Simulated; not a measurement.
# Hf3ZrTe8: further runs on a relaxed guess, part 2 of 3

Aim: for this structure of Hf3ZrTe8, see whether it has a gap, which orbitals make up the states near it and how charge is shared, tighten the relaxation and test it by its phonons.

DFT PBE, scalar-relativistic, plane waves, PAW. Earlier steps stand in the parts before.

## Step 3: Relaxing to 0.001 eV/Å, on the response runs' mesh and smearing

input.yaml reads:

```yaml
crystal:
  lattice:
    - [9.943957525, 0.0, 0.0540206635]
    - [0.0, 3.9691635186, 0.0]
    - [-0.429059916, 0.0, 9.9419002111]
  atoms:
    - { symbol: Zr, position: [0.5, 0.5, 0.5] }
    - { symbol: Hf, position: [0.7494412074, 0.0, 0.7492480855] }
    - { symbol: Hf, position: [0.0, 0.5, 0.0] }
    - { symbol: Hf, position: [0.2505587926, 0.0, 0.2507519145] }
    - { symbol: Te, position: [0.7928633721, 0.0, 0.0398062256] }
    - { symbol: Te, position: [0.0427564221, 0.5, 0.2898016256] }
    - { symbol: Te, position: [0.2901859387, 0.0, 0.54010446] }
    - { symbol: Te, position: [0.5430363074, 0.5, 0.7916956765] }
    - { symbol: Te, position: [0.4569636926, 0.5, 0.2083043235] }
    - { symbol: Te, position: [0.7098140613, 0.0, 0.45989554] }
    - { symbol: Te, position: [0.9572435779, 0.5, 0.7101983744] }
    - { symbol: Te, position: [0.2071366279, 0.0, 0.9601937744] }
basis:
  ecutwfc: 420
kpoints:
  mp_grid: { grid: [4, 10, 4] }
hamiltonian:
  xc: pbe
scf:
  occupations: { method: fermi_dirac, width: 0.15 }
output:
  forces: true
  stress: true
  eigenvalues: true
relax:
  adjacent_minimum: "off"
  f_tol: 0.001
  max_steps: 60
  cell: { stress_tol: 0.01 }
```

The run is started by

```bash
$ dft run input.yaml --threads 4 --pin off --max-ram 8192MiB --backend cpu --events-out ev --progress --plain --runs-dir out
```

Log:

```text
Warning: RAYON_NUM_THREADS=4 ignored (pool sized by the plan → 4); use --threads N
band count auto-derived: 134 (N_el = 218.0; filled up to band 109; 131 by the electrons, moments and atoms)
Engine: dft, x86_64-unknown-linux-gnu
Pseudopotentials: kind: paw
Pseudopotential: Zr, paw, valence charge 12, recommended cutoff 420 eV (normal), Zr.paw
Pseudopotential: Hf, paw, valence charge 26, recommended cutoff 420 eV (normal), Hf.paw
Pseudopotential: Te, paw, valence charge 16, recommended cutoff 420 eV (normal), Te.paw
Functional definition: PBE
  parameter kappa = 0.804
  parameter beta = 0.06672455060314922
  exchange = pbe_x(kappa = kappa, mu = beta*pi^2/3)
  correlation = pbe_c(beta = beta)
Crystal: 12 atoms, lattice volume = 392.491 Å³
Basis set: ecut = 420 eV, 7677 PW (Γ), exchange–correlation on 144×54×144 points (8 copies of the dense FFT grid, shifted against one another)
Bands: 134, of which v1, the nominal top of the filled ones, is band 109 counted from 1 (108 counted from 0)
Symmetry: 4 space group operations
Space group: P2/m (ITA 10), of the structure as read, at distance tolerance 7.3e-5 Å
k-points: 60 of 160
Non-local potential: Zr, projectors of the file, l = 0: 3, l = 1: 2, l = 2: 2, l = 3: 2
Non-local potential: Hf, projectors of the file, l = 0: 3, l = 1: 2, l = 2: 2, l = 3: 3
Non-local potential: Te, projectors of the file, l = 0: 2, l = 1: 2, l = 2: 2, l = 3: 2
PAW form: soft (Blöchl's): semilocal exchange-correlation on the pseudo side does not see the compensation charge
PAW one-centre angular grid: Zr, 590 points (default); XC on 64 Gauss nodes
PAW one-centre angular grid: Hf, 590 points (default); XC on 64 Gauss nodes
PAW one-centre angular grid: Te, 590 points (default); XC on 64 Gauss nodes
Initial density: superposition of atomic densities (neutral atoms: chi_scale 0, normalization atom), corrected by the library's trained network
Initial wavefunctions: pseudopotential atomic-orbital guess
Functional: x = pbe(κ = 0.804, μ = 0.2195149727645171), c = pbe(β = 0.06672455060314922)
SCF iter   1: F=—  HF=-107197.810068 eV  |F-HF|=—  |Δ(HF+E_count)|=         —  Δρ=1.57e-3  dr2=1.55e-2  ethr=1.77e-3  ⟨swp⟩=6.1  Hψ=28798  notcnv=0  defer=5
preconditioner: auto → LDOS  [metal: Δε(μ)=0.006 eV  Ē_g=10.868 eV  σ=0.150 eV  W_gap=0.01  n_scr=102 (ndim 8)  ℏωp=19.3 eV  f_vac=0.104  D(μ)=3.11/eV (n_scr^D=8)  β→1.0]
SCF iter   2: F=—  HF=-107197.812516 eV  |F-HF|=—  |Δ(HF+E_count)|=   2.45e-3  Δρ=7.16e-4  dr2=7.03e-3  ethr=7.11e-6  ⟨swp⟩=2.0  Hψ=15748  notcnv=0  defer=8
SCF iter   3: F=—  HF=-107197.811301 eV  |F-HF|=—  |Δ(HF+E_count)|=   1.21e-3  Δρ=3.10e-4  dr2=9.44e-4  ethr=3.22e-6  ⟨swp⟩=2.0  Hψ=14271  notcnv=0  defer=8
SCF iter   4: F=—  HF=-107197.811142 eV  |F-HF|=—  |Δ(HF+E_count)|=   1.60e-4  Δρ=6.59e-5  dr2=3.29e-5  ethr=4.33e-7  ⟨swp⟩=2.0  Hψ=13855  notcnv=0  defer=8
SCF iter   5: F=—  HF=-107197.811393 eV  |F-HF|=—  |Δ(HF+E_count)|=   2.52e-4  Δρ=1.76e-5  dr2=4.31e-6  ethr=1.51e-8  ⟨swp⟩=2.0  Hψ=13639  notcnv=0  defer=8
SCF iter   6: F=—  HF=-107197.811393 eV  |F-HF|=—  |Δ(HF+E_count)|=   1.78e-7  Δρ=5.87e-6  dr2=1.72e-7  ethr=1.98e-9  ⟨swp⟩=2.0  Hψ=9377  notcnv=0  defer=8
SCF iter   7: F=-107197.811393 eV  HF=-107197.811393 eV  |F-HF|=6.20e-9  |Δ(HF+E_count)|=   4.44e-8  Δρ=2.10e-6  dr2=2.88e-8  ethr=4.59e-11  ⟨swp⟩=10.4  Hψ=33501  notcnv=0
SCF 1 converged in 7 iterations: F = -107197.811393 eV  dr2 = 2.88e-8
relax step   1: F+E_penalty+E_count = -107197.81139327 eV  Δ(F+E_penalty+E_count) = +0.000e0 eV  max|allowed force component| = 2.702e-2 eV/Å  Δτ_max = 0.0000 Å  P = -0.020 GPa  Ω = 392.491 Å³  (7 SCF iters, dr2 threshold 1.00e-7 eV, accepted)
[... from here on, the SCF cycles and remarks between the steps are left out ...]
relax step   2: F+E_penalty+E_count = -107197.81006397 eV  Δ(F+E_penalty+E_count) = +1.329e-3 eV  max|allowed force component| = 5.882e-2 eV/Å  Δτ_max = 0.0273 Å  P = -0.105 GPa  Ω = 388.042 Å³  energy of the carried Pulay correction = +7.157e-4 eV  (7 SCF iters, dr2 threshold 7.45e-8 eV, rejected (line search))
relax step   3: F+E_penalty+E_count = -107197.81366674 eV  Δ(F+E_penalty+E_count) = -2.273e-3 eV  max|allowed force component| = 1.859e-3 eV/Å  Δτ_max = 0.0102 Å  P = -0.001 GPa  Ω = 390.417 Å³  energy of the carried Pulay correction = +3.327e-4 eV  (10 SCF iters, accepted)
relax step   4: F+E_penalty+E_count = -107197.81367717 eV  Δ(F+E_penalty+E_count) = -1.043e-5 eV  max|allowed force component| = 1.077e-3 eV/Å  Δτ_max = 0.0008 Å  P = -0.001 GPa  Ω = 390.391 Å³  energy of the carried Pulay correction = +3.368e-4 eV  (6 SCF iters, dr2 threshold 3.59e-10 eV, accepted)
relax step   5: F+E_penalty+E_count = -107197.81369013 eV  Δ(F+E_penalty+E_count) = -1.296e-5 eV  max|allowed force component| = 1.049e-3 eV/Å  Δτ_max = 0.0013 Å  P = -0.000 GPa  Ω = 390.347 Å³  energy of the carried Pulay correction = +3.439e-4 eV  (7 SCF iters, dr2 threshold 7.25e-11 eV, accepted)
relax step   6: F+E_penalty+E_count = -107197.81369163 eV  Δ(F+E_penalty+E_count) = -1.503e-6 eV  max|allowed force component| = 1.598e-4 eV/Å  Δτ_max = 0.0006 Å  P = +0.000 GPa  Ω = 390.345 Å³  energy of the carried Pulay correction = +3.442e-4 eV  (7 SCF iters, dr2 threshold 6.87e-11 eV, accepted)
relax step   7: F+E_penalty+E_count = -107197.81334611 eV  Δ(F+E_penalty+E_count) = +3.455e-4 eV  max|allowed force component| = 1.479e-4 eV/Å  Δτ_max = 0.0000 Å  P = +0.000 GPa  Ω = 390.345 Å³  stress off target by 5.10e-4 GPa  SCF on the basis re-selected at this cell (its energy is not comparable with the rows above)  (7 SCF iters)
basis re-selected at this cell: Δ(F+E_penalty+E_count) = +3.455e-4 eV, ΔP = -0.000 GPa vs the last step (what re-selecting the basis moved, of the pressure what is left beyond the Pulay correction that the steps carried, after the strain that the cell walked since its last selection, with what the two solves' SCF thresholds leave and, on support functions, any second-order correction that the steps lacked; it is no measure of the basis error at this ecutwfc). This SCF's stress stands 5.10e-4 GPa from its target on what of the cell is left free (relax.cell.stress_tol is 1.00e-2 GPa) and its largest allowed force component is 1.48e-4 eV/Å (relax.f_tol is 1.00e-3 eV/Å): within both
SCF converged after 7 iterations
Free energy (F): -107197.813346 eV
Harris-Foulkes:  -107197.813346 eV  (|F-HF|=0.00e0)
Internal energy: -107197.567244 eV  (E = F + TS)
E sigma→0 (E₀):  -107197.690295 eV
Entropy (-TS):   -0.246102 eV (-20.508 meV/atom)
Fermi energy:    9.732002 eV
--- Per-component energies (eV) ---
  E_band       = -2820.692660
  E_kinetic    = 3034.551954
  E_local      = -36641.460259  (includes V_loc(G=0)·N_el)
  E_nonlocal   = -6134.584306
  E_hartree    = 18791.609368
  E_xc         = -2052.040960
  E_vxc        = -1817.349859  (∫ρ·V_xc dr)
  E_paw        = -61033.456484  (= ΣΔE_a)
  E_vpaw       = 1154.932456  (= ΣTr[D̂ρ^β])
  E_aug_tail   = -0.001511  (compensation charges beyond the density's cutoff)
  E_ewald      = -23162.185046
  E_smearing   = -0.246102  (= −TS)
  E_closure    = 0.000000  (closes the sum)
  Σ components = -107197.813346   (vs F -107197.813346, Δ=0.00e0)
--- Forces (eV/Å), atoms counted from 1 ---
  atom   1  Zr     0.00000000     0.00000000     0.00000000
  atom   2  Hf    -0.00006347    -0.00000000     0.00014788
  atom   3  Hf     0.00000000     0.00000000     0.00000000
  atom   4  Hf     0.00006347     0.00000000    -0.00014788
  atom   5  Te     0.00002323     0.00000000     0.00012887
  atom   6  Te    -0.00000248     0.00000000     0.00010706
  atom   7  Te     0.00004533     0.00000000     0.00010672
  atom   8  Te     0.00005320     0.00000000     0.00012242
  atom   9  Te    -0.00005320     0.00000000    -0.00012242
  atom  10  Te    -0.00004533     0.00000000    -0.00010672
  atom  11  Te     0.00000248     0.00000000    -0.00010706
  atom  12  Te    -0.00002323     0.00000000    -0.00012887
  max |Σ_I F_I| component: 5.42e-20 eV/Å
--- Stress (GPa, compression-positive) ---
        0.000348       0.000000      -0.000222
        0.000000       0.000156       0.000000
       -0.000222       0.000000       0.000204
  P = ⅓ Tr σ = 0.0002 GPa (0.002 kbar)
--- Band table (eV; the first three rows and the last of 60) ---
  k-point 0: bands = ["-53.1207", "-53.1102", "-53.1102", "-39.9059", "-26.5914", "-26.5901", "-26.5898", "-26.5898", "-26.5884", "-26.5880", "-26.5874", "-26.5871", "-26.5866", "-26.5856", "-26.5852", "-26.5842", "-26.5841", "-26.5831", "-26.5806", "-26.5791", "-26.5719", "-26.5715", "-26.5709", "-26.5709", "-26.5705", "-26.5703", "-26.5693", "-26.5691", "-26.5691", "-26.5691", "-26.5686", "-26.5682", "-26.5653", "-26.5649", "-26.5647", "-26.5645", "-26.5599", "-26.5591", "-26.5583", "-26.5581", "-26.5577", "-26.5575", "-26.5535", "-26.5534", "-21.7818", "-21.7499", "-21.7352", "-21.7314", "-21.7248", "-21.7223", "-21.7182", "-21.7045", "-21.7007", "-17.9377", "-17.8982", "-17.8926", "-3.1137", "-3.1025", "-3.1018", "-3.1009", "-3.0900", "-3.0892", "-3.0890", "-3.0859", "-3.0816", "-3.0796", "-3.0796", "-3.0756", "-3.0739", "-3.0718", "-3.0704", "-3.0701", "-3.0696", "-3.0695", "-3.0686", "-3.0650", "-3.0648", "-2.1844", "-1.4803", "-1.3868", "-1.0815", "-1.0629", "-1.0057", "-0.8432", "-0.6752", "4.8443", "4.9780", "6.0921", "6.2303", "6.3056", "6.3782", "6.3833", "7.1771", "7.3502", "7.3706", "7.5001", "7.6759", "7.7619", "7.7656", "7.8218", "7.8306", "8.3581", "8.4161", "8.6529", "8.9599", "9.0038", "9.4293", "9.8498", "10.1571", "10.1856", "10.1906", "10.2460", "10.5154", "10.6584", "10.6824", "11.6984", "11.9093", "11.9547", "12.1572", "12.1577", "12.3306", "12.8205", "13.0855", "13.1099", "13.3267", "13.6483", "13.6664", "13.7196", "13.9773", "14.2344", "14.3220", "14.4717", "14.7466", "14.9837"]
[... 3 lines left out ...]
--- Relaxed structure (6 steps of the walk, 5 accepted, 1 SCFs on fresh bases) ---
  F+E_penalty+E_count = -107197.81334611 eV   max|allowed force component| = 1.479e-4 eV/Å   (the final SCF, on the basis selected at the relaxed cell)
  cell:  # Å, volume = 390.3453 Å³
    - [9.927192593109039, 4.132750385984699e-18, 0.03540841040166403]
    - [1.6357923997315405e-18, 3.9655435831794907, 2.5418406955012504e-18]
    - [-0.4467935063012692, 6.189937371547269e-18, 9.914023211460053]
  atoms:
    - { symbol: Zr, position: [0.5000000000000001, 0.5, 0.5000000000000001] }
    - { symbol: Hf, position: [0.7490594890895553, 6.019832430139422e-20, 0.7491419231112747] }
    - { symbol: Hf, position: [-1.8408999087796038e-20, 0.5, -4.761101741786065e-20] }
    - { symbol: Hf, position: [0.25094051091044456, -6.019832430139413e-20, 0.25085807688872525] }
    - { symbol: Te, position: [0.7926589866955068, -5.137447032979033e-19, 0.04073104844837396] }
    - { symbol: Te, position: [0.04278363616597591, 0.5, 0.2906990796672227] }
    - { symbol: Te, position: [0.28996291987147066, -5.824761919332345e-19, 0.5411529632206714] }
    - { symbol: Te, position: [0.5425862482328642, 0.5, 0.7927385519126579] }
    - { symbol: Te, position: [0.4574137517671357, 0.5, 0.2072614480873423] }
    - { symbol: Te, position: [0.7100370801285292, 5.824761919332343e-19, 0.4588470367793286] }
    - { symbol: Te, position: [0.9572163638340241, 0.5, 0.7093009203327774] }
    - { symbol: Te, position: [0.20734101330449317, 5.137447032979026e-19, 0.9592689515516263] }
```

Run time: 13 min. Hardware: 4 threads of Intel Xeon at 2.50GHz (Skylake/Cascade Lake), shared host; peak memory 2.7 GiB.

The steps of the relaxation:

```
step  E - E(step 1) (eV/cell)  largest force component (eV/Å)  pressure (GPa)  volume (Å³)
   1                   0.0000                          0.0270           -0.02       392.49
   2                   0.0013                          0.0588           -0.11       388.04
   3                  -0.0023                          0.0019            0.00       390.42
   4                  -0.0023                          0.0011            0.00       390.39
   5                  -0.0023                          0.0010            0.00       390.35
   6                  -0.0023                          0.0002            0.00       390.35
   7                  -0.0020                          0.0001            0.00       390.35
```

Step 1 is the start. Step 7 repeats the geometry before it on a plane-wave basis chosen anew for that cell, so its energy need not be comparable with the rows above. Step 2 was tried and not accepted.

|  | before | after | change |
| --- | --- | --- | --- |
| a (Å) | 9.944 | 9.927 | -0.2 % |
| b (Å) | 3.969 | 3.966 | -0.1 % |
| c (Å) | 9.951 | 9.924 | -0.3 % |
| β (°) | 92.16 | 92.38 | +0.2 % |
| volume (Å³/atom) | 32.71 | 32.53 | -0.5 % |
| shortest distance (Å) | 2.891 | 2.891 | 0.0 % |
| space group (0.01 Å) | P2/m | P2/m | same |

The run keeps the 4 symmetry operations of the start, so it could not have lowered the symmetry.

## Step 4: Variant: occupations.method tetrahedron, width left out

input.yaml reads:

```yaml
crystal:
  lattice:
    - [9.9271925931, 0.0, 0.0354084104]
    - [0.0, 3.9655435832, 0.0]
    - [-0.4467935063, 0.0, 9.9140232115]
  atoms:
    - { symbol: Zr, position: [0.5, 0.5, 0.5] }
    - { symbol: Hf, position: [0.7490594891, 0.0, 0.7491419231] }
    - { symbol: Hf, position: [0.0, 0.5, 0.0] }
    - { symbol: Hf, position: [0.2509405109, 0.0, 0.2508580769] }
    - { symbol: Te, position: [0.7926589867, 0.0, 0.0407310484] }
    - { symbol: Te, position: [0.0427836362, 0.5, 0.2906990797] }
    - { symbol: Te, position: [0.2899629199, 0.0, 0.5411529632] }
    - { symbol: Te, position: [0.5425862482, 0.5, 0.7927385519] }
    - { symbol: Te, position: [0.4574137518, 0.5, 0.2072614481] }
    - { symbol: Te, position: [0.7100370801, 0.0, 0.4588470368] }
    - { symbol: Te, position: [0.9572163638, 0.5, 0.7093009203] }
    - { symbol: Te, position: [0.2073410133, 0.0, 0.9592689516] }
basis:
  ecutwfc: 420
kpoints:
  mp_grid: { grid: [4, 10, 4] }
hamiltonian:
  xc: pbe
scf:
  occupations: { method: tetrahedron }
output:
  forces: true
  eigenvalues: true
  stress: true
```

The run is started by

```bash
$ dft run input.yaml --threads 4 --pin off --max-ram 8192MiB --backend cpu --events-out ev --progress --plain --runs-dir out
```

Log, shortened:

```text
Warning: output.forces, output.stress, relax.cell or npt_langevin: where a Kohn–Sham band that disperses or a degenerate level is filled in part under the method tetrahedron, the forces or the stress that this run publishes need not agree with its energy (scf.occupations.method in the [...]
Warning: RAYON_NUM_THREADS=4 ignored (pool sized by the plan → 4); use --threads N
band count auto-derived: 132 (N_el = 218.0; filled up to band 109; 131 by the electrons, moments and atoms)
[...]
[... 2 set-up lines as earlier in the session ...]
[...]
  atom   2  Hf     0.01342407     0.00000000     0.00678884
  atom   3  Hf     0.00000000     0.00000000     0.00000000
  atom   4  Hf    -0.01342407    -0.00000000    -0.00678884
  atom   5  Te     0.01108926    -0.00000000    -0.02360754
  atom   6  Te     0.01376516    -0.00000000    -0.02246010
  atom   7  Te     0.01575321    -0.00000000    -0.02953295
  atom   8  Te     0.01105006    -0.00000000    -0.03433368
[...]
--- Stress (GPa, compression-positive) ---
        0.132059       0.000000       0.199036
        0.000000       0.064868       0.000000
        0.199036       0.000000      -0.002917
  P = ⅓ Tr σ = 0.0647 GPa (0.647 kbar)
--- Band table (eV; the first three rows and the last of 60) ---
[...]
```

Run time: 96 s. Hardware: 4 threads of Intel Xeon at 2.50GHz (Skylake/Cascade Lake), shared host; peak memory 2.6 GiB.

```csv
run,ending,energy change,pressure (GPa),gap (eV),force (eV/Å),cycles,time
step 3,converged,0,0.0,0.00,0.00,51,13 min
variant,converged,-0.8 meV/atom (σ→0),0.1,0.00,0.04,10,96 s
```

Changing the smearing moves the energy by -0.8 meV/atom (σ→0 values), and the largest force goes from 0.00 to 0.04 eV/Å.

(Part 2 of 3 ends here.)
